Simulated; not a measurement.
Program: an electronic-structure code.

Input:

```yaml
crystal:
  lattice:
    - [6.626, 0.0, 0.0]
    - [0.0, 6.626, 0.0]
    - [0.0, 0.0, 5.986]
  atoms:
    - { symbol: Zr, position: [0.02804295, 0.50689602, 0.24461927] }
    - { symbol: Zr, position: [0.00903802, -0.01814577, 9.04e-05] }
    - { symbol: Si, position: [0.45804196, -0.02746535, 0.24410684] }
    - { symbol: Si, position: [-0.02829208, 0.03684238, 0.48446935] }
    - { symbol: O, position: [0.51561834, 0.31861255, 0.85470489] }
    - { symbol: O, position: [0.68480013, -0.01958243, 0.09990267] }
    - { symbol: O, position: [0.04557142, 0.1976293, 0.27662462] }
    - { symbol: O, position: [0.32080621, -0.02173247, 0.02878795] }
    - { symbol: O, position: [0.45465665, 0.1732205, 0.40808461] }
    - { symbol: O, position: [0.17617693, 0.07056915, 0.6699951] }
    - { symbol: O, position: [0.45706076, 0.81539018, 0.45237146] }
    - { symbol: O, position: [0.32740911, 0.53444331, 0.19253216] }
    - { symbol: Zr, position: [0.49285715, 0.00196133, 0.75315433] }
    - { symbol: Zr, position: [0.50035209, 0.50708131, 0.50484346] }
    - { symbol: Si, position: [-0.02364343, 0.49290449, 0.74528024] }
    - { symbol: Si, position: [0.51229082, 0.52593369, -0.00315137] }
    - { symbol: O, position: [0.02596382, 0.82089097, 0.31792904] }
    - { symbol: O, position: [0.17025109, 0.48094286, 0.58224165] }
    - { symbol: O, position: [0.50254447, 0.68342372, 0.81181621] }
    - { symbol: O, position: [0.81161045, 0.50724327, 0.54702457] }
    - { symbol: O, position: [0.01846708, 0.65359443, 0.92368959] }
    - { symbol: O, position: [0.70309962, 0.53654423, 0.1720279] }
    - { symbol: O, position: [-0.05423338, 0.30139762, 0.90264819] }
    - { symbol: O, position: [0.79683221, -0.02252667, 0.7188254] }
    - { symbol: Ti, position: [0.75272394, 0.22698281, 0.26315255] }
basis:
  ecutwfc: 420.0
kpoints:
  mp_grid: { grid: [2, 2, 2] }
hamiltonian:
  xc: pbesol
  pseudopotentials: { kind: paw, paw: { folder: soft_1 } }
scf:
  occupations: { method: fermi_dirac, width: 0.05 }
  lower_state_search: "off"
  max_iter: 72
md:
  timestep: 1
  n_steps: 25
  ensemble: nve
  temperature: 1260.0
  initial_velocities: maxwell_boltzmann
  seed: 731772
  masses: [{ species: Zr, mass: 0.0 }]
```

Run as:

```bash
$ dft run input.yaml --threads 2 --pin off --max-ram 5120MiB --backend cpu --events-out ev --progress --plain --runs-dir out
```

**Question.** What does the program answer?

**Answer.** The program refused the input.

```
Error: invalid value for `md.masses[].mass`: must be finite and > 0; got 0 u
```

Cost: the PBEsol dynamics run behind this (25 atoms in its input) lasted 0.02 s of wall time on 2 threads of Arm Neoverse V2. The host was shared with other jobs. The program was a development build.
